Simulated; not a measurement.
**CH₆Cl₂InP: a spread of methods and bases**

How do the results and run time of CH₆Cl₂InP respond when the settings are drawn wide?

Program: an electronic-structure code, Gaussian basis. Level of theory: the settings change from run to run. These are calculated values, not measurements.

## 1. The molecule

The geometry comes from an earlier relaxation with PBE0-D4 in a triple-zeta def2 set; it is a stationary point, not always the lowest conformer. In takes a core potential in def2 sets; no spin-orbit term is included.

SMILES `[CH3][In-]([PH3+])([Cl])[Cl]`, 11 atoms, charge 0, spin multiplicity 1.

Atoms are counted from 1 here; the program's logs count them from 0.

Bond lengths: C1–In2 2.133 Å, C1–H6 1.090 Å, C1–H7 1.090 Å, C1–H8 1.090 Å, In2–P3 2.751 Å, In2–Cl4 2.361 Å, In2–Cl5 2.361 Å, P3–H9 1.410 Å, P3–H10 1.407 Å, P3–H11 1.410 Å. Angles: In2–C1–H6 108.9°, In2–C1–H7 109.7°, In2–C1–H8 109.7°, H6–C1–H7 109.2°, H6–C1–H8 109.2°, H7–C1–H8 110.1°, C1–In2–P3 112.9°, C1–In2–Cl4 121.9°, C1–In2–Cl5 121.9°, P3–In2–Cl4 89.1°, P3–In2–Cl5 89.0°, Cl4–In2–Cl5 110.9°, In2–P3–H9 123.2°, In2–P3–H10 108.5°, In2–P3–H11 123.0°, H9–P3–H10 99.2°, H9–P3–H11 99.0°, H10–P3–H11 99.2°.

## 2. wB97/def2-mTZVPP

in.yaml reads:

```yaml
crystal:
  periodic: [false, false, false]
  atoms:
    - {symbol: C, position_ang: [-2.075963, 0.146952, 0.717033]}
    - {symbol: In, position_ang: [-0.546453, 0.332516, -0.757726]}
    - {symbol: P, position_ang: [1.935161, -0.406366, 0.172577]}
    - {symbol: Cl, position_ang: [-0.310018, -1.228590, -2.513616]}
    - {symbol: Cl, position_ang: [0.350767, 2.430066, -1.367097]}
    - {symbol: H, position_ang: [-3.032372, 0.418029, 0.269923]}
    - {symbol: H, position_ang: [-1.866274, 0.817074, 1.550089]}
    - {symbol: H, position_ang: [-2.124296, -0.883052, 1.069020]}
    - {symbol: H, position_ang: [2.616146, 0.288396, 1.193598]}
    - {symbol: H, position_ang: [2.867660, -0.245484, -0.868617]}
    - {symbol: H, position_ang: [2.251041, -1.726440, 0.555318]}
basis:
  gaussian: {orbitals: def2-mTZVPP}
hamiltonian: {xc: {name: wB97}}
```

Command:

```sh
$ dft run in.yaml --threads 4 --pin off --events-out ev --progress --plain --max-ram 11315MiB
```

The log of the run:

```text
Functional definition: wB97
  name "wB97"
  cite "Chai & Head-Gordon, J. Chem. Phys. 128, 084106 (2008) doi:10.1063/1.2834918"
  cite "Becke, J. Chem. Phys. 107, 8554 (1997) doi:10.1063/1.475007"
  parameter omega = 0.4/bohr
  parameter cx1 = 1.13116
  parameter cx2 = -2.74915
  parameter cx3 = 12.0900
  parameter cx4 = -5.71642
  parameter css1 = -2.55352
  parameter css2 = 11.8926
  parameter css3 = -26.9452
  parameter css4 = 17.0927
  parameter cos1 = 3.99051
  parameter cos2 = -17.0066
  parameter cos3 = 1.07292
  parameter cos4 = 8.88211
  # The coefficients of nought are those of the uniform gas.
  exchange = spin_sum(e_x_unif_sr(omega)*poly(b97_u_x, 1, cx1, cx2, cx3, cx4)) + exact_x_lr(omega)
  correlation = spin_sum(e_c_pw_same_spin*poly(b97_u_same, 1, css1, css2, css3, css4))
      + integral(e_c_pw_opposite_spin*poly(b97_u_opposite, 1, cos1, cos2, cos3, cos4))
1667 factors; their error is unknown
570 factors; integrals over basis functions are off by at most 1.9e-5 eV
mean field evaluation 1: about -40644.2383 eV, gradient 3.5e1 eV
mean field evaluation 2: about -40646.1434 eV, gradient 2.6e1 eV
mean field evaluation 4: about -40647.5196 eV, gradient 1.1e0 eV
mean field evaluation 8: about -40647.5022 eV, gradient 1.5e-1 eV
mean field evaluation 16: about -40647.5023 eV, gradient 4.7e-5 eV
mean field -40647.50228313 eV, -1493.7681570384 hartree, gradient 4.7e-5 eV, S^2 0.000000; 0 other end points of the search recorded, 0 dependent functions left out
reference -40647.50226780 eV, -1493.7681564749 hartree; 41, 41 occupied and 125, 125 virtual orbitals, 1667 factors
Total energy: -40647.50226780 eV, -1493.7681564749 hartree
```

Wall time 5.5 s (4 threads of Arm Neoverse V1, shared host).

## 3. SVWN5/def2-mTZVP

This run has finite nuclei.

in.yaml: that of step 2 with these lines changed.

```diff
@@ -15,3 +15,3 @@
 basis:
-  gaussian: {orbitals: def2-mTZVPP}
-hamiltonian: {xc: {name: wB97}}
+  gaussian: {orbitals: def2-mTZVP, nuclear_model: gaussian}
+hamiltonian: {xc: {name: SVWN5}}
```

Same command.

The log of the run:

```text
Functional definition: SVWN5
  name "SVWN5"
  cite "Dirac, Proc. Camb. Phil. Soc. 26, 376 (1930) doi:10.1017/S0305004100016108"
  cite "Slater, Phys. Rev. 81, 385 (1951) doi:10.1103/PhysRev.81.385"
  cite "Vosko, Wilk & Nusair, Can. J. Phys. 58, 1200 (1980) doi:10.1139/p80-159"
  exchange = slater_x
  correlation = vwn5_c
1491 factors; their error is unknown
mean field evaluation 1: about -40499.5172 eV, gradient 7.4e1 eV
mean field evaluation 2: about -40475.3618 eV, gradient 1.0e2 eV
mean field evaluation 4: about -40511.6947 eV, gradient 1.3e1 eV
mean field evaluation 8: about -40512.1170 eV, gradient 1.7e-1 eV
mean field evaluation 16: about -40512.0702 eV, gradient 3.9e-4 eV
mean field -40512.07021229 eV, -1488.7911202343 hartree, gradient 5.0e-5 eV, S^2 0.000000; 0 other end points of the search recorded, 0 dependent functions left out
reference -40512.07027333 eV, -1488.7911224772 hartree; 41, 41 occupied and 98, 98 virtual orbitals, 1491 factors
Total energy: -40512.07027333 eV, -1488.7911224772 hartree
```

It took 1.1 s on 4 threads of Arm Neoverse V1, shared host.

## 4. SPW92/def2-mTZVP

in.yaml: that of step 3 with these lines changed.

```diff
@@ -15,3 +15,3 @@
 basis:
-  gaussian: {orbitals: def2-mTZVP, nuclear_model: gaussian}
-hamiltonian: {xc: {name: SVWN5}}
+  gaussian: {orbitals: def2-mTZVP}
+hamiltonian: {xc: {name: SPW92}}
```

Launched as before.

The log of the run:

```text
Functional definition: SPW92
  name "SPW92"
  cite "Dirac, Proc. Camb. Phil. Soc. 26, 376 (1930) doi:10.1017/S0305004100016108"
  cite "Slater, Phys. Rev. 81, 385 (1951) doi:10.1103/PhysRev.81.385"
  cite "Perdew & Wang, Phys. Rev. B 45, 13244 (1992) doi:10.1103/PhysRevB.45.13244"
  exchange = slater_x
  correlation = pw_c
1491 factors; their error is unknown
mean field evaluation 1: about -40498.8403 eV, gradient 7.4e1 eV
mean field evaluation 2: about -40474.6724 eV, gradient 1.0e2 eV
mean field evaluation 4: about -40511.0076 eV, gradient 1.3e1 eV
mean field evaluation 8: about -40511.4305 eV, gradient 1.7e-1 eV
mean field evaluation 16: about -40511.3837 eV, gradient 3.9e-4 eV
mean field -40511.38368654 eV, -1488.7658908784 hartree, gradient 5.0e-5 eV, S^2 0.000000; 0 other end points of the search recorded, 0 dependent functions left out
reference -40511.38374766 eV, -1488.7658931244 hartree; 41, 41 occupied and 98, 98 virtual orbitals, 1491 factors
Total energy: -40511.38374766 eV, -1488.7658931244 hartree
```

It took 1.1 s on 4 threads of Arm Neoverse V1, shared host.

## 5. B3LYP/def2-TZVPP

Set apart from the defaults: multiplicity 3, restricted open-shell orbitals, atoms shaken by 0.15 Å, the search for lower states set to full.

in.yaml reads:

```yaml
crystal:
  periodic: [false, false, false]
  atoms:
    - {symbol: C, position_ang: [-2.260486, 0.304739, 0.769442]}
    - {symbol: In, position_ang: [-0.589207, 0.272338, -0.744772]}
    - {symbol: P, position_ang: [1.830570, -0.402680, 0.153949]}
    - {symbol: Cl, position_ang: [-0.034060, -1.353452, -2.625677]}
    - {symbol: Cl, position_ang: [0.373811, 2.256030, -1.341668]}
    - {symbol: H, position_ang: [-3.037780, 0.334655, 0.097433]}
    - {symbol: H, position_ang: [-1.581221, 0.793258, 1.564022]}
    - {symbol: H, position_ang: [-2.133730, -0.879019, 1.108506]}
    - {symbol: H, position_ang: [2.834703, 0.345883, 1.372943]}
    - {symbol: H, position_ang: [2.662750, -0.222698, -0.861127]}
    - {symbol: H, position_ang: [2.077189, -1.713226, 0.629817]}
basis:
  gaussian: {orbitals: def2-TZVPP}
magnetization: {spin_polarized: false, initial_magnetization: 2}
hamiltonian: {xc: {name: B3LYP}}
scf: {lower_state_search: full}
```

Same command.

The log of the run (excerpt; [...] marks lines left out):

```text
Functional definition: B3LYP
  name "B3LYP"
  cite "Stephens, Devlin, Chabalowski & Frisch, J. Phys. Chem. 98, 11623 (1994) doi:10.1021/j100096a001"
  cite "Becke, Phys. Rev. A 38, 3098 (1988) doi:10.1103/PhysRevA.38.3098"
  cite "Lee, Yang & Parr, Phys. Rev. B 37, 785 (1988) doi:10.1103/PhysRevB.37.785"
  cite "Vosko, Wilk & Nusair, Can. J. Phys. 58, 1200 (1980) doi:10.1139/p80-159"
[...]
1922 factors; their error is unknown
[...]
mean field -40644.40951210 eV, -1493.6544997995 hartree, gradient 1.7e-5 eV, S^2 2.000000; 18 other end points of the search recorded, 0 dependent functions left out
reference -40644.40985963 eV, -1493.6545125708 hartree; 42, 40 occupied and 249, 251 virtual orbitals, 1922 factors
Total energy: -40644.40985963 eV, -1493.6545125708 hartree
```

Wall time 2.6 min (4 threads of Arm Neoverse V1, shared host); peak memory 1.6 GiB.

## 6. wPBEh/def2-TZVPP

in.yaml reads:

```yaml
crystal:
  periodic: [false, false, false]
  atoms:
    - {symbol: C, position_ang: [-2.075963, 0.146952, 0.717033]}
    - {symbol: In, position_ang: [-0.546453, 0.332516, -0.757726]}
    - {symbol: P, position_ang: [1.935161, -0.406366, 0.172577]}
    - {symbol: Cl, position_ang: [-0.310018, -1.228590, -2.513616]}
    - {symbol: Cl, position_ang: [0.350767, 2.430066, -1.367097]}
    - {symbol: H, position_ang: [-3.032372, 0.418029, 0.269923]}
    - {symbol: H, position_ang: [-1.866274, 0.817074, 1.550089]}
    - {symbol: H, position_ang: [-2.124296, -0.883052, 1.069020]}
    - {symbol: H, position_ang: [2.616146, 0.288396, 1.193598]}
    - {symbol: H, position_ang: [2.867660, -0.245484, -0.868617]}
    - {symbol: H, position_ang: [2.251041, -1.726440, 0.555318]}
basis:
  gaussian: {orbitals: def2-TZVPP}
hamiltonian: {xc: {name: wPBEh}}
output: {forces: true}
```

Launched as before.

The log of the run (excerpt; [...] marks lines left out):

```text
Functional definition: wPBEh
  name "wPBEh"
  cite "Heyd, Scuseria & Ernzerhof, J. Chem. Phys. 118, 8207 (2003) doi:10.1063/1.1564060"
  cite "Krukau, Vydrov, Izmaylov & Scuseria, J. Chem. Phys. 125, 224106 (2006) doi:10.1063/1.2404663"
  cite "Heyd & Scuseria, J. Chem. Phys. 120, 7274 (2004) doi:10.1063/1.1668634"
  cite "Ernzerhof & Perdew, J. Chem. Phys. 109, 3313 (1998) doi:10.1063/1.476928"
  cite "Perdew, Burke & Ernzerhof, Phys. Rev. Lett. 77, 3865 (1996) doi:10.1103/PhysRevLett.77.3865"
  parent pbe
[...]
1965 factors; their error is unknown
133 factors; integrals over basis functions are off by at most 5.5e-7 eV
[...]
mean field -40635.83113387 eV, -1493.3392502139 hartree, gradient 4.2e-5 eV, S^2 0.000000; 0 other end points of the search recorded, 0 dependent functions left out
[...]
Atom 1 at    -0.546453     0.332516    -0.757726 Å, force    -0.001453    -0.000424     0.005363 eV/Å
Atom 2 at     1.935161    -0.406366     0.172577 Å, force     0.047703    -0.017089     0.020090 eV/Å
Atom 3 at    -0.310018    -1.228590    -2.513616 Å, force    -0.006303    -0.038488    -0.049455 eV/Å
Atom 4 at     0.350767     2.430066    -1.367097 Å, force     0.010746     0.060711    -0.020211 eV/Å
Atom 5 at    -3.032372     0.418029     0.269923 Å, force     0.033437    -0.009491     0.015734 eV/Å
Atom 6 at    -1.866274     0.817074     1.550089 Å, force    -0.008881    -0.025696    -0.030662 eV/Å
Atom 7 at    -2.124296    -0.883052     1.069020 Å, force    -0.000015     0.038677    -0.012701 eV/Å
Atom 8 at     2.616146     0.288396     1.193598 Å, force    -0.000770    -0.007360    -0.005963 eV/Å
Atom 9 at     2.867660    -0.245484    -0.868617 Å, force    -0.002565    -0.002957     0.010498 eV/Å
Atom 10 at     2.251041    -1.726440     0.555318 Å, force     0.003948     0.009322    -0.000143 eV/Å
Dipole moment:     0.388273    -0.371757     0.962141 e Å
```

Wall time 10 s (4 threads of Arm Neoverse V1, shared host); peak memory 1.2 GiB.

Largest force 0.102 eV/Å, dipole 5.29 D.

## 7. BLYP/def2-TZVP

This run has finite nuclei, D4 dispersion.

in.yaml: that of step 6 with these lines changed.

```diff
@@ -15,4 +15,4 @@
 basis:
-  gaussian: {orbitals: def2-TZVPP}
-hamiltonian: {xc: {name: wPBEh}}
+  gaussian: {orbitals: def2-TZVP, nuclear_model: gaussian}
+hamiltonian: {xc: {name: BLYP}, dispersion: d4}
 output: {forces: true}
```

The command is unchanged.

The log of the run (excerpt; [...] marks lines left out):

```text
Functional definition: BLYP
  name "BLYP"
  cite "Becke, Phys. Rev. A 38, 3098 (1988) doi:10.1103/PhysRevA.38.3098"
  cite "Lee, Yang & Parr, Phys. Rev. B 37, 785 (1988) doi:10.1103/PhysRevB.37.785"
[...]
1614 factors; their error is unknown
[...]
mean field -40644.92772336 eV, -1493.6735437121 hartree, gradient 5.9e-5 eV, S^2 0.000000; 0 other end points of the search recorded, 0 dependent functions left out
[...]
reference -40644.92820325 eV, -1493.6735613476 hartree; 41, 41 occupied and 187, 187 virtual orbitals, 1614 factors
Total energy: -40645.55871883 eV, -1493.6967323679 hartree
Atom 0 at    -2.075963     0.146952     0.717033 Å, force    -0.257724    -0.034133     0.258568 eV/Å
Atom 1 at    -0.546453     0.332516    -0.757726 Å, force    -0.117515    -0.013239     0.112231 eV/Å
Atom 2 at     1.935161    -0.406366     0.172577 Å, force    -0.081878     0.005249     0.025091 eV/Å
Atom 3 at    -0.310018    -1.228590    -2.513616 Å, force     0.049649    -0.374885    -0.420240 eV/Å
Atom 4 at     0.350767     2.430066    -1.367097 Å, force     0.208003     0.506912    -0.145736 eV/Å
Atom 5 at    -3.032372     0.418029     0.269923 Å, force    -0.136964     0.042092    -0.075150 eV/Å
Atom 6 at    -1.866274     0.817074     1.550089 Å, force     0.039226     0.100600     0.121165 eV/Å
Atom 7 at    -2.124296    -0.883052     1.069020 Å, force    -0.000316    -0.155317     0.048523 eV/Å
Atom 8 at     2.616146     0.288396     1.193598 Å, force     0.112957     0.067912     0.119501 eV/Å
Atom 9 at     2.867660    -0.245484    -0.868617 Å, force     0.110537     0.009462    -0.093424 eV/Å
Atom 10 at     2.251041    -1.726440     0.555318 Å, force     0.074024    -0.154653     0.049470 eV/Å
Dipole moment:     0.351592    -0.354211     0.927277 e Å
```

It took 3.6 s on 4 threads of Arm Neoverse V1, shared host.

Largest force 0.567 eV/Å, dipole 5.06 D.

## 8. B2PLYP/def2-TZVPP

Set apart from the defaults: charge +1, multiplicity 2.

in.yaml: that of step 7 with these lines changed.

```diff
@@ -15,4 +15,5 @@
 basis:
-  gaussian: {orbitals: def2-TZVP, nuclear_model: gaussian}
-hamiltonian: {xc: {name: BLYP}, dispersion: d4}
-output: {forces: true}
+  gaussian: {orbitals: def2-TZVPP}
+total_charge: 1
+magnetization: {spin_polarized: true, initial_magnetization: 1}
+hamiltonian: {xc: {name: B2PLYP}}
```

Launched as before.

The log of the run (excerpt; [...] marks lines left out):

```text
Functional definition: B2PLYP
  name "B2PLYP"
  cite "Grimme, J. Chem. Phys. 124, 034108 (2006) doi:10.1063/1.2148954"
  cite "Becke, Phys. Rev. A 38, 3098 (1988) doi:10.1103/PhysRevA.38.3098"
  cite "Lee, Yang & Parr, Phys. Rev. B 37, 785 (1988) doi:10.1103/PhysRevB.37.785"
[...]
1854 factors; integrals over basis functions are off by at most 1.0e-3 eV
[...]
mean field -40611.37443130 eV, -1492.4404829720 hartree, gradient 7.3e-6 eV, S^2 0.776105; 8 other end points of the search recorded, 0 dependent functions left out
20 core orbitals not correlated: weight in the atoms' cores, before any rotation towards them, 1.000 or more for the frozen orbitals, at most 0.000 for the correlated occupied ones
reference -40611.37464243 eV, -1492.4404907307 hartree; 21, 20 occupied and 250, 251 virtual orbitals, 1854 factors
second order -32.99147417 eV of doubles, -0.00000000 eV of singles
Total energy: -40620.28234045 eV, -1492.7678425953 hartree
```

It took 52 s on 4 threads of Arm Neoverse V1, shared host; peak memory 1.4 GiB.

⟨S²⟩ 0.776.

## 9. r2SCANh/def2-TZVPP

Set apart from the defaults: charge +1, multiplicity 2, restricted open-shell orbitals, D3(BJ) with three-body dispersion.

in.yaml: that of step 8 with these lines changed.

```diff
@@ -17,3 +17,4 @@
 total_charge: 1
-magnetization: {spin_polarized: true, initial_magnetization: 1}
-hamiltonian: {xc: {name: B2PLYP}}
+magnetization: {spin_polarized: false, initial_magnetization: 1}
+hamiltonian: {xc: {name: r2SCANh}, dispersion: d3bjatm}
+output: {forces: true}
```

The command is unchanged.

The log of the run (excerpt; [...] marks lines left out):

```text
Functional definition: r2SCANh
  name "r2SCANh"
  cite "Bursch, Neugebauer, Ehlert & Grimme, J. Chem. Phys. 156, 134105 (2022) doi:10.1063/5.0086040"
  cite "Furness, Kaplan, Ning, Perdew & Sun, J. Phys. Chem. Lett. 11, 8208 (2020) doi:10.1021/acs.jpclett.0c02405"
  cite "Furness, Kaplan, Ning, Perdew & Sun, J. Phys. Chem. Lett. 11, 9248 (2020) doi:10.1021/acs.jpclett.0c03077"
  parent r2scan
[...]
1797 factors; their error is unknown
[...]
mean field -40636.29626138 eV, -1493.3563433349 hartree, gradient 9.0e-6 eV, S^2 0.750000; 10 other end points of the search recorded, 0 dependent functions left out
[...]
reference -40636.29627747 eV, -1493.3563439262 hartree; 41, 40 occupied and 250, 251 virtual orbitals, 1797 factors
Total energy: -40636.40118508 eV, -1493.3601992096 hartree
Atom 0 at    -2.075963     0.146952     0.717033 Å, force    -1.302280    -0.145260     1.209322 eV/Å
Atom 1 at    -0.546453     0.332516    -0.757726 Å, force     1.018291     0.022874    -0.660833 eV/Å
Atom 2 at     1.935161    -0.406366     0.172577 Å, force     0.539746    -0.147854     0.151954 eV/Å
Atom 3 at    -0.310018    -1.228590    -2.513616 Å, force    -0.200873     0.139646     0.241429 eV/Å
Atom 4 at     0.350767     2.430066    -1.367097 Å, force    -0.258228    -0.174606     0.140824 eV/Å
Atom 5 at    -3.032372     0.418029     0.269923 Å, force     0.234921     0.073978    -0.384336 eV/Å
Atom 6 at    -1.866274     0.817074     1.550089 Å, force     0.365215     0.094626    -0.243619 eV/Å
Atom 7 at    -2.124296    -0.883052     1.069020 Å, force     0.342210    -0.051126    -0.285794 eV/Å
Atom 8 at     2.616146     0.288396     1.193598 Å, force    -0.273021     0.110284    -0.038850 eV/Å
Atom 9 at     2.867660    -0.245484    -0.868617 Å, force    -0.179561     0.052722    -0.064577 eV/Å
Atom 10 at     2.251041    -1.726440     0.555318 Å, force    -0.286419     0.024717    -0.065520 eV/Å
Dipole moment:     0.265190    -0.384667     1.075473 e Å
```

Wall time 80 s (4 threads of Arm Neoverse V1, shared host); peak memory 1.6 GiB.

Largest force 1.783 eV/Å.

## 10. CAM-B3LYP/x2c-TZVPPall

Set apart from the defaults: multiplicity 3, finite nuclei, D3(BJ) dispersion, the search for lower states set to full.

in.yaml: that of step 9 with these lines changed.

```diff
@@ -15,6 +15,5 @@
 basis:
-  gaussian: {orbitals: def2-TZVPP}
-total_charge: 1
-magnetization: {spin_polarized: false, initial_magnetization: 1}
-hamiltonian: {xc: {name: r2SCANh}, dispersion: d3bjatm}
-output: {forces: true}
+  gaussian: {orbitals: x2c-TZVPPall, nuclear_model: gaussian}
+magnetization: {spin_polarized: true, initial_magnetization: 2}
+hamiltonian: {xc: {name: CAM-B3LYP}, dispersion: d3bj}
+scf: {lower_state_search: full}
```

The command is unchanged.

The log of the run (excerpt; [...] marks lines left out):

```text
Functional definition: CAM-B3LYP
  name "CAM-B3LYP"
  cite "Yanai, Tew & Handy, Chem. Phys. Lett. 393, 51 (2004) doi:10.1016/j.cplett.2004.06.011"
  cite "Iikura, Tsuneda, Yanai & Hirao, J. Chem. Phys. 115, 3540 (2001) doi:10.1063/1.1383587"
  cite "Becke, Phys. Rev. A 38, 3098 (1988) doi:10.1103/PhysRevA.38.3098"
  cite "Lee, Yang & Parr, Phys. Rev. B 37, 785 (1988) doi:10.1103/PhysRevB.37.785"
  cite "Vosko, Wilk & Nusair, Can. J. Phys. 58, 1200 (1980) doi:10.1139/p80-159"
[...]
  # Exact exchange under (alpha + beta erf(omega r))/r, Becke's under what is left of 1/r.
[...]
2082 factors; their error is unknown
398 factors; integrals over basis functions are off by at most 1.1e-5 eV
[...]
mean field -195605.50098913 eV, -7188.3695751800 hartree, gradient 2.1e-5 eV, S^2 2.009014; 13 other end points of the search recorded, 0 dependent functions left out
reference -195605.50115908 eV, -7188.3695814256 hartree; 56, 54 occupied and 245, 247 virtual orbitals, 2082 factors
Total energy: -195605.80933273 eV, -7188.3809065981 hartree
Relativity: scalar
```

It took 3.1 min on 4 threads of Arm Neoverse V1, shared host; peak memory 2.9 GiB.

⟨S²⟩ 2.009.

## 11. The runs in one table

| level | charge | multiplicity | geometry | functions | energy (eV) | time |
| --- | --- | --- | --- | --- | --- | --- |
| wB97/def2-mTZVPP | 0 | 1 | relaxed | 166 | -40647.502 | 5.5 s |
| SVWN5/def2-mTZVP | 0 | 1 | relaxed | 139 | -40512.070 | 1.1 s |
| SPW92/def2-mTZVP | 0 | 1 | relaxed | 139 | -40511.384 | 1.1 s |
| B3LYP/def2-TZVPP | 0 | 3 | shaken | 291 | -40644.410 | 2.6 min |
| wPBEh/def2-TZVPP | 0 | 1 | relaxed | 291 | -40635.831 | 10 s |
| BLYP/def2-TZVP | 0 | 1 | relaxed | 228 | -40645.559 | 3.6 s |
| B2PLYP/def2-TZVPP | 1 | 2 | relaxed | 291 | -40620.282 | 52 s |
| r2SCANh/def2-TZVPP | 1 | 2 | relaxed | 291 | -40636.401 | 80 s |
| CAM-B3LYP/x2c-TZVPPall | 0 | 3 | relaxed | 301 | -195605.809 | 3.1 min |

## 12. Results

```
                                         quantity                            value
                                             runs                                9
                                         quickest          SVWN5/def2-mTZVP, 1.1 s
                                          slowest  CAM-B3LYP/x2c-TZVPPall, 3.1 min
spread of total energies, same state and geometry                         136.1 eV
                  dipole, same state and geometry                   5.06 to 5.29 D
```

**Reading.** Run time spans a factor of 176, from SVWN5/def2-mTZVP to CAM-B3LYP/x2c-TZVPPall. The jobs differ in tasks and options as well as level. At the PBE0-D4/def2-TZVP geometry and in the same state, the sound runs without point charges leave forces up to 0.57 eV/Å (BLYP/def2-TZVP).
